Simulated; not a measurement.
# NiBi: magnetism under pressure and tension, part 4 of 4

Aim: scale the cell of NiBi and follow its moments, with and without spin polarisation. The runs shown use PAW.

DFT PBEsol; a Materials Project cell. Earlier steps stand in the parts before.

**20. Volume scaled by 1.25, PAW**

input.yaml reads:

```yaml
crystal:
  lattice:
    - [4.4359142604, 0.0, 0.0]
    - [-2.2179571302, 3.8416144385, 0.0]
    - [0.0, 0.0, 5.6487227197]
  atoms:
    - { symbol: Ni, position: [0.0, 0.0, 0.5], spin: 1.5 }
    - { symbol: Ni, position: [0.0, 0.0, 0.0], spin: 1.5 }
    - { symbol: Bi, position: [0.3333333333, 0.6666666667, 0.25] }
    - { symbol: Bi, position: [0.6666666667, 0.3333333333, 0.75] }
magnetization:
  spin_polarized: true
kpoints:
  mp_grid: { grid: [10, 10, 7] }
scf:
  occupations: { method: fermi_dirac, width: 0.05 }
  lower_state_search: "off"
hamiltonian:
  xc: pbesol
  pseudopotentials: { kind: paw }
output:
  forces: true
  stress: true
  eigenvalues: true
  populations: true
```

Command:

```bash
$ dft run input.yaml --threads 2 --pin off --max-ram 6144MiB --backend cpu --events-out ev --progress --plain --runs-dir out
```

What it wrote, shortened:

```text
[...]
Pseudopotentials: kind: paw
Pseudopotential: Ni, paw, valence charge 18, recommended cutoff 420 eV (normal)
Pseudopotential: Bi, paw, valence charge 15, recommended cutoff 420 eV (normal)
Functional definition: PBEsol
[...]
Crystal: 4 atoms, lattice volume = 96.260 Å³
Basis set: ecut = 420 eV, 1885 PW (Γ), exchange–correlation on 60×60×80 points (8 copies of the dense FFT grid, shifted against one another)
Bands: 42, of which v1, the nominal top of the filled ones, is band 33 counted from 1 (32 counted from 0)
Symmetry: 24 space group operations
[...]
WARN: the starting moments were not kept: the SCF closed with an absolute magnetisation of 7.0e-6 μB, where they sum to 3 μB in size (2 sites). That is at most 0.1 of that sum. Measured as dr2_m measures the in/out step, that magnetisation stands 5.7e-11 eV from none, at or under the [...]
  atom   3  Bi     0.00000000     0.00000000     0.00000000
  atom   4  Bi    -0.00000000     0.00000000     0.00000000
[...]
--- Stress (GPa, compression-positive) ---
      -14.167282      -0.000000       0.000000
       -0.000000     -14.167282      -0.000000
        0.000000      -0.000000     -14.822654
  P = ⅓ Tr σ = -14.3857 GPa (-143.857 kbar)
--- Band table (eV; the first three rows and the last of 112) ---
[...]
--- Löwdin populations: 4 sites ---
  site symbol       q [e]    m [muB]
     0     Ni     17.6385    -0.0000
     1     Ni     17.6385    -0.0000
     2     Bi     15.1656    -0.0000
     3     Bi     15.1656    -0.0000
  spilling = 0.005938 (of n_electrons = 66.000000)
```

Run time: 22 s. Hardware: 2 threads of AMD EPYC 7R43 (Zen 3), shared host; peak memory 0.66 GiB.

In short: total moment 0.00 μB; site moments Ni1 0.00, Ni2 0.00, Bi3 0.00, Bi4 0.00 μB; pressure -14.39 GPa; no gap.

**21. Volume scaled by 1.25, no spin polarisation, PAW**

input.yaml reads:

```yaml
crystal:
  lattice:
    - [4.4359142604, 0.0, 0.0]
    - [-2.2179571302, 3.8416144385, 0.0]
    - [0.0, 0.0, 5.6487227197]
  atoms:
    - { symbol: Ni, position: [0.0, 0.0, 0.5] }
    - { symbol: Ni, position: [0.0, 0.0, 0.0] }
    - { symbol: Bi, position: [0.3333333333, 0.6666666667, 0.25] }
    - { symbol: Bi, position: [0.6666666667, 0.3333333333, 0.75] }
kpoints:
  mp_grid: { grid: [10, 10, 7] }
scf:
  occupations: { method: fermi_dirac, width: 0.05 }
  lower_state_search: "off"
hamiltonian:
  xc: pbesol
  pseudopotentials: { kind: paw }
output:
  forces: true
  stress: true
  eigenvalues: true
```

Command:

```bash
$ dft run input.yaml --threads 2 --pin off --max-ram 6144MiB --backend cpu --events-out ev --progress --plain --runs-dir out
```

What it wrote, shortened:

```text
[...]
[... 4 set-up lines as earlier in the session ...]
[...]
Crystal: 4 atoms, lattice volume = 96.260 Å³
Basis set: ecut = 420 eV, 1885 PW (Γ), exchange–correlation on 60×60×80 points (8 copies of the dense FFT grid, shifted against one another)
[...]
  atom   1  Ni     0.00000000     0.00000000     0.00000000
  atom   2  Ni     0.00000000    -0.00000000    -0.00000000
  atom   3  Bi    -0.00000000     0.00000000     0.00000000
  atom   4  Bi     0.00000000     0.00000000     0.00000000
[...]
--- Stress (GPa, compression-positive) ---
      -14.167071       0.000000       0.000000
       -0.000000     -14.167071      -0.000000
        0.000000      -0.000000     -14.822292
  P = ⅓ Tr σ = -14.3855 GPa (-143.855 kbar)
--- Band table (eV; the first three rows and the last of 56) ---
[...]
```

It took 5.1 s on 2 threads of AMD EPYC 7R43 (Zen 3), shared host; peak memory 0.53 GiB.

Result: pressure -14.39 GPa; no gap.

**22. All runs together**

```
method  volume ×    start  largest site moment (μB)  total moment (μB)  pressure (GPa)  gain by magnetism (meV/atom)
   PAW      0.66  no spin                         –                  –           110.4                             –
   PAW      0.66  moments                      0.00               0.00           110.4                           0.0
   PAW      0.74  no spin                         –                  –            59.2                             –
   PAW      0.74  moments                      0.00               0.00            59.2                           0.0
   PAW       0.8  no spin                         –                  –            35.3                             –
   PAW       0.8  moments                      0.00               0.00            35.3                           0.0
   PAW      0.86  no spin                         –                  –            19.0                             –
   PAW      0.86  moments                      0.00               0.00            19.0                           0.0
   PAW      0.92  no spin                         –                  –             7.7                             –
   PAW      0.92  moments                      0.00               0.00             7.7                           0.0
   PAW      0.96  no spin                         –                  –             2.2                             –
   PAW      0.96  moments                      0.00               0.00             2.2                           0.0
   PAW         1  no spin                         –                  –            -2.1                             –
   PAW         1  moments                      0.00               0.00            -2.1                           0.0
   PAW      1.04  no spin                         –                  –            -5.5                             –
   PAW      1.04  moments                      0.00               0.00            -5.5                           0.0
   PAW       1.1  no spin                         –                  –            -9.3                             –
   PAW       1.1  moments                      0.00               0.00            -9.3                           0.0
   PAW      1.25  no spin                         –                  –           -14.4                             –
   PAW      1.25  moments                      0.00               0.00           -14.4                           0.0
```

**23. What came out**

This closing draws on all 4 parts.

| quantity | value |
| --- | --- |
| total moment at 0.66 (PAW) | 0.00 μB |
| total moment at 1 (PAW) | 0.00 μB |
| total moment at 1.25 (PAW) | 0.00 μB |

In words: By PAW the cell keeps no net moment at any of these volumes. Spin-orbit coupling is left out, though the cell holds Bi; in elements this heavy it can shift bands and gaps by tenths of an eV.
